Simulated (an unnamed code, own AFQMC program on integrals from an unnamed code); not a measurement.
# The platinum atom (triplet): AFQMC on the coupled-cluster ladder, def2-SVP

How near does AFQMC come to the top of the ladder for the platinum atom (triplet)?

Computed with the unnamed code, Gaussian basis, and an in-house AFQMC program on its integrals; all values are calculated. Level: def2-SVP, frozen cores.

Plan: PBE (unrestricted); CCSD(T) on UHF; r2SCAN (unrestricted); PBE0 (unrestricted); B3LYP (unrestricted); wB97M-V (unrestricted); CCSDT(Q) on UHF; B2PLYP (unrestricted); CCSDTQ on UHF; Phaseless AFQMC, CISD trial on UHF; Phaseless AFQMC, single-determinant trial on UHF; Free-projection AFQMC, CISD trial on UHF.

## Step 1: The atom

A free atom, in its lowest state of this spin that the program finds. No spin-orbit coupling is included. Elements past krypton take def2 core potentials.

1 atom, charge 0, spin multiplicity 3.

## Step 2: PBE (unrestricted)

Input file in.yaml:

```yaml
crystal:
  periodic: [false, false, false]
  atoms:
    - {symbol: Pt, position_ang: [0.000000, 0.000000, 0.000000]}
basis:
  gaussian: {orbitals: def2-SVP}
magnetization: {spin_polarized: true, initial_magnetization: 2}
hamiltonian: {xc: {name: PBE}}
output: {orbitals: {seedname: orbitals}}
```

Launch:

```console
$ dft run in.yaml --threads 1 --pin off --events-out ev --progress --plain --max-ram 8192MiB --backend cpu
```

Log:

```text
Functional definition: PBE
  name "PBE"
  cite "Perdew, Burke & Ernzerhof, Phys. Rev. Lett. 77, 3865 (1996) doi:10.1103/PhysRevLett.77.3865"
  parent pbe
  parameter kappa = 0.804
  parameter beta = 0.06672455060314922
  exchange = pbe_x(kappa = kappa, mu = beta*pi^2/3)
  correlation = pbe_c(beta = beta)
318 factors; their error is unknown
mean field evaluation 1: about -3245.1580 eV, gradient 1.4e1 eV
mean field evaluation 2: about -3238.7338 eV, gradient 3.6e1 eV
mean field evaluation 4: about -3246.1350 eV, gradient 5.5e0 eV
mean field evaluation 8: about -3246.1780 eV, gradient 4.2e0 eV
mean field evaluation 16: about -3246.2310 eV, gradient 1.7e-2 eV
mean field evaluation 32: about -3246.0851 eV, gradient 4.6e0 eV
mean field evaluation 64: about -3246.2309 eV, gradient 3.8e-3 eV
mean field evaluation 96: about -3246.2309 eV, gradient 1.8e-4 eV
mean field evaluation 128: about -3246.2308 eV, gradient 9.0e-3 eV
mean field evaluation 160: about -3245.3842 eV, gradient 9.7e-1 eV
mean field evaluation 192: about -3246.2309 eV, gradient 7.5e-4 eV
mean field -3246.23090184 eV, -119.2967852682 hartree, gradient 5.8e-6 eV, S^2 2.000444; 10 other end points of the search recorded, 0 dependent functions left out
reference -3246.23093451 eV, -119.2967864691 hartree; 10, 8 occupied and 22, 24 virtual orbitals, 318 factors
Total energy: -3246.23093451 eV, -119.2967864691 hartree
```

Run time: 6.5 s. Hardware: 1 thread of AMD EPYC 7R13 (Zen 3), shared host.

From the report: ⟨S²⟩ of the determinant 2.000 (pure triplet: 2.00).

## Step 3: CCSD(T) on UHF

in.yaml: that of step 2 with these lines changed.

```diff
@@ -7,3 +7,2 @@
 magnetization: {spin_polarized: true, initial_magnetization: 2}
-hamiltonian: {xc: {name: PBE}}
-output: {orbitals: {seedname: orbitals}}
+correlation: {method: ccsd_t, electrons: outside_noble_gas, hamiltonian_folder: ham}
```

Launch:

```console
$ dft run in.yaml --threads 1 --pin off --events-out ev --progress --plain --max-ram 24576MiB --backend cuda --devices 0, --max-vram 18GiB
```

Log, cut to the lines that bear on the results:

```text
Functional definition: HF
  name "HF"
  cite "Fock, Z. Phys. 61, 126 (1930) doi:10.1007/BF01340294"
  parent pbe
[...]
205 factors; integrals over basis functions are off by at most 2.7e-4 eV
[...]
mean field -3221.65181845 eV, -118.3935206140 hartree, gradient 2.0e-6 eV, S^2 2.002872; 21 other end points of the search recorded, 0 dependent functions left out
determinant -3221.65181845 eV, -118.3935206140 hartree, with singles and doubles -3227.01927629 eV, -118.5907710512 hartree
determinant -3221.64917590 eV, -118.3934235021 hartree, with singles and doubles -3227.01825106 eV, -118.5907333750 hartree
determinant -3221.28208803 eV, -118.3799332718 hartree, with singles and doubles -3226.59359211 eV, -118.5751274464 hartree
determinant -3221.24715069 eV, -118.3786493482 hartree, with singles and doubles -3226.68002572 eV, -118.5783038231 hartree
[...]
determinant -3221.65181845 eV, -118.3935206140 hartree, with singles and doubles -3227.01945448 eV, -118.5907775997 hartree
determinant -3221.64917590 eV, -118.3934235021 hartree, with singles and doubles -3227.01841103 eV, -118.5907392539 hartree
determinant -3221.28208803 eV, -118.3799332718 hartree, with singles and doubles -3226.59368721 eV, -118.5751309413 hartree
determinant -3221.24715069 eV, -118.3786493482 hartree, with singles and doubles -3226.55602267 eV, -118.5737467947 hartree
4 core orbitals not correlated: weight in the atoms' cores, before any rotation towards them, 1.000 or more for the frozen orbitals, at most 0.000 for the correlated occupied ones
reference -3221.65181845 eV, -118.3935206140 hartree; 6, 4 occupied and 22, 24 virtual orbitals, 205 factors
second order -5.47260863 eV of doubles, -0.00000000 eV of singles
cycle   1  -5.36763615 eV  change   -1.2e-7 eV  update   2.2e-6
perturbative correction -0.09861964 eV, -0.0036242050 hartree
Total energy: -3227.11807424 eV, -118.5944018091 hartree
```

Run time: 26 s. Hardware: 1 × NVIDIA H100 80GB HBM3 with 1 thread of AMD EPYC 7R13 (Zen 3), shared host.

From the report: ⟨S²⟩ of the determinant 2.003 (pure triplet: 2.00); correlation -5.4663 eV; T1 0.013; largest double amplitude 0.03.

This run also writes the integrals to the folder ham.

## Step 4: r2SCAN (unrestricted)

in.yaml: that of step 3 with these lines changed.

```diff
@@ -7,2 +7,2 @@
 magnetization: {spin_polarized: true, initial_magnetization: 2}
-correlation: {method: ccsd_t, electrons: outside_noble_gas, hamiltonian_folder: ham}
+hamiltonian: {xc: {name: r2SCAN}}
```

Launch:

```console
$ dft run in.yaml --threads 1 --pin off --events-out ev --progress --plain --max-ram 8192MiB --backend cpu
```

Log, cut to the lines that bear on the results:

```text
Functional definition: r2SCAN
  name "r2SCAN"
  cite "Furness, Kaplan, Ning, Perdew & Sun, J. Phys. Chem. Lett. 11, 8208 (2020) doi:10.1021/acs.jpclett.0c02405"
  cite "Furness, Kaplan, Ning, Perdew & Sun, J. Phys. Chem. Lett. 11, 9248 (2020) doi:10.1021/acs.jpclett.0c03077"
  parent r2scan
[...]
318 factors; their error is unknown
[...]
mean field -3246.36035146 eV, -119.3015424540 hartree, gradient 2.6e-6 eV, S^2 2.001434; 12 other end points of the search recorded, 0 dependent functions left out
reference -3246.36036547 eV, -119.3015429691 hartree; 10, 8 occupied and 22, 24 virtual orbitals, 318 factors
Total energy: -3246.36036547 eV, -119.3015429691 hartree
```

It took 16 s on 1 thread of AMD EPYC 7R13 (Zen 3), shared host.

From the report: ⟨S²⟩ of the determinant 2.001 (pure triplet: 2.00).

## Step 5: PBE0 (unrestricted)

in.yaml: that of step 4 with these lines changed.

```diff
@@ -7,2 +7,3 @@
 magnetization: {spin_polarized: true, initial_magnetization: 2}
-hamiltonian: {xc: {name: r2SCAN}}
+hamiltonian: {xc: {name: PBE0}}
+output: {orbitals: {seedname: orbitals}}
```

Same command.

Log, cut to the lines that bear on the results:

```text
Functional definition: PBE0
  name "PBE0"
  cite "Adamo & Barone, J. Chem. Phys. 110, 6158 (1999) doi:10.1063/1.478522"
  cite "Perdew, Burke & Ernzerhof, Phys. Rev. Lett. 77, 3865 (1996) doi:10.1103/PhysRevLett.77.3865"
  parent pbe
[...]
205 factors; integrals over basis functions are off by at most 2.7e-4 eV
[...]
mean field -3244.96450609 eV, -119.2502460830 hartree, gradient 2.0e-6 eV, S^2 2.000584; 14 other end points of the search recorded, 0 dependent functions left out
reference -3244.96453140 eV, -119.2502470129 hartree; 10, 8 occupied and 22, 24 virtual orbitals, 205 factors
Total energy: -3244.96453140 eV, -119.2502470129 hartree
```

It took 6 s on 1 thread of AMD EPYC 7R13 (Zen 3), shared host.

From the report: ⟨S²⟩ of the determinant 2.001 (pure triplet: 2.00).

## Step 6: B3LYP (unrestricted)

in.yaml: that of step 5 with these lines changed.

```diff
@@ -7,3 +7,2 @@
 magnetization: {spin_polarized: true, initial_magnetization: 2}
-hamiltonian: {xc: {name: PBE0}}
-output: {orbitals: {seedname: orbitals}}
+hamiltonian: {xc: {name: B3LYP}}
```

Launched as before.

Log, cut to the lines that bear on the results:

```text
Functional definition: B3LYP
  name "B3LYP"
  cite "Stephens, Devlin, Chabalowski & Frisch, J. Phys. Chem. 98, 11623 (1994) doi:10.1021/j100096a001"
  cite "Becke, Phys. Rev. A 38, 3098 (1988) doi:10.1103/PhysRevA.38.3098"
  cite "Lee, Yang & Parr, Phys. Rev. B 37, 785 (1988) doi:10.1103/PhysRevB.37.785"
  cite "Vosko, Wilk & Nusair, Can. J. Phys. 58, 1200 (1980) doi:10.1139/p80-159"
[...]
205 factors; integrals over basis functions are off by at most 2.7e-4 eV
[...]
mean field -3246.47877842 eV, -119.3058945645 hartree, gradient 1.7e-6 eV, S^2 2.000300; 5 other end points of the search recorded, 0 dependent functions left out
reference -3246.47893485 eV, -119.3059003133 hartree; 10, 8 occupied and 22, 24 virtual orbitals, 205 factors
Total energy: -3246.47893485 eV, -119.3059003133 hartree
```

It took 2.4 s on 1 thread of AMD EPYC 7R13 (Zen 3), shared host.

From the report: ⟨S²⟩ of the determinant 2.000 (pure triplet: 2.00).

## Step 7: wB97M-V (unrestricted)

in.yaml: that of step 6 with these lines changed.

```diff
@@ -7,2 +7,3 @@
 magnetization: {spin_polarized: true, initial_magnetization: 2}
-hamiltonian: {xc: {name: B3LYP}}
+hamiltonian: {xc: {name: wB97M-V}}
+output: {orbitals: {seedname: orbitals}}
```

The command is unchanged.

Log, cut to the lines that bear on the results:

```text
Functional definition: wB97M-V
  name "wB97M-V"
  cite "Mardirossian & Head-Gordon, J. Chem. Phys. 144, 214110 (2016) doi:10.1063/1.4952647"
  cite "Becke, J. Chem. Phys. 107, 8554 (1997) doi:10.1063/1.475007"
  cite "Vydrov & Van Voorhis, J. Chem. Phys. 133, 244103 (2010) doi:10.1063/1.3521275"
  # Of w^i u^j: cxij and so on, Table III.
[...]
  gx(w, u) = 1 - cx + cx01*u + cx10*w
  gss(w, u) = css00 + css04*u^4 + css10*w + css20*w^2 + css43*w^4*u^3
  gos(w, u) = cos00 + cos10*w + (cos20 + cos21*u)*w^2 + (cos60 + cos61*u)*w^6
[...]
      + integral(e_c_pw_mod_opposite_spin*gos(b97_w_opposite, b97_u_opposite)) + vv10(b, c)
205 factors; integrals over basis functions are off by at most 2.7e-4 eV
68 factors; integrals over basis functions are off by at most 6.5e-4 eV
[...]
mean field -3242.66350274 eV, -119.1656857695 hartree, gradient 4.4e-6 eV, S^2 2.000955; 4 other end points of the search recorded, 0 dependent functions left out
reference -3242.66353273 eV, -119.1656868717 hartree; 10, 8 occupied and 22, 24 virtual orbitals, 205 factors
Total energy: -3242.66353273 eV, -119.1656868717 hartree
```

Run time: 8.5 s. Hardware: 1 thread of AMD EPYC 7R13 (Zen 3), shared host.

From the report: ⟨S²⟩ of the determinant 2.001 (pure triplet: 2.00).

## Step 8: CCSDT(Q) on UHF

in.yaml: that of step 7 with these lines changed.

```diff
@@ -7,3 +7,2 @@
 magnetization: {spin_polarized: true, initial_magnetization: 2}
-hamiltonian: {xc: {name: wB97M-V}}
-output: {orbitals: {seedname: orbitals}}
+correlation: {method: ccsdt_q, electrons: outside_noble_gas}
```

Launch:

```console
$ dft run in.yaml --threads 1 --pin off --events-out ev --progress --plain --max-ram 24576MiB --backend cuda --devices 0, --max-vram 18GiB
```

Log, cut to the lines that bear on the results:

```text
Functional definition: HF
  name "HF"
  cite "Fock, Z. Phys. 61, 126 (1930) doi:10.1007/BF01340294"
  parent pbe
[...]
309 factors; integrals over basis functions are off by at most 1.2e-7 eV
[...]
mean field -3221.65182017 eV, -118.3935206773 hartree, gradient 2.4e-6 eV, S^2 2.002872; 21 other end points of the search recorded, 0 dependent functions left out
determinant -3221.65182017 eV, -118.3935206773 hartree, with singles and doubles -3227.01947294 eV, -118.5907782781 hartree
determinant -3221.64917755 eV, -118.3934235628 hartree, with singles and doubles -3227.01844766 eV, -118.5907406000 hartree
determinant -3221.28208933 eV, -118.3799333194 hartree, with singles and doubles -3226.59381811 eV, -118.5751357516 hartree
determinant -3221.24715148 eV, -118.3786493770 hartree, with singles and doubles -3226.68025249 eV, -118.5783121567 hartree
[...]
determinant -3221.64917755 eV, -118.3934235628 hartree, with singles and doubles -3227.01860774 eV, -118.5907464828 hartree
determinant -3221.28208933 eV, -118.3799333194 hartree, with singles and doubles -3226.59391309 eV, -118.5751392422 hartree
determinant -3221.24715148 eV, -118.3786493770 hartree, with singles and doubles -3226.55624914 eV, -118.5737551175 hartree
4 core orbitals not correlated: weight in the atoms' cores, before any rotation towards them, 1.000 or more for the frozen orbitals, at most 0.000 for the correlated occupied ones
reference -3221.65182017 eV, -118.3935206773 hartree; 6, 4 occupied and 22, 24 virtual orbitals, 309 factors
second order -5.47286560 eV of doubles, -0.00000000 eV of singles
cycle   1  -5.27201172 eV  change    2.0e-1 eV  update   6.0e-2
[...]
cycle  17  -5.46810181 eV  change   -2.3e-7 eV  update   8.7e-7
perturbative correction -0.00461038 eV, -0.0001694283 hartree
Total energy: -3227.12453236 eV, -118.5946391407 hartree
```

Wall time 20 s (1 × NVIDIA H100 80GB HBM3 with 1 thread of AMD EPYC 7R13 (Zen 3), shared host).

From the report: ⟨S²⟩ of the determinant 2.003 (pure triplet: 2.00); correlation -5.4727 eV; T1 0.012; largest double amplitude 0.03.

(Continued in part 2 of 2.)
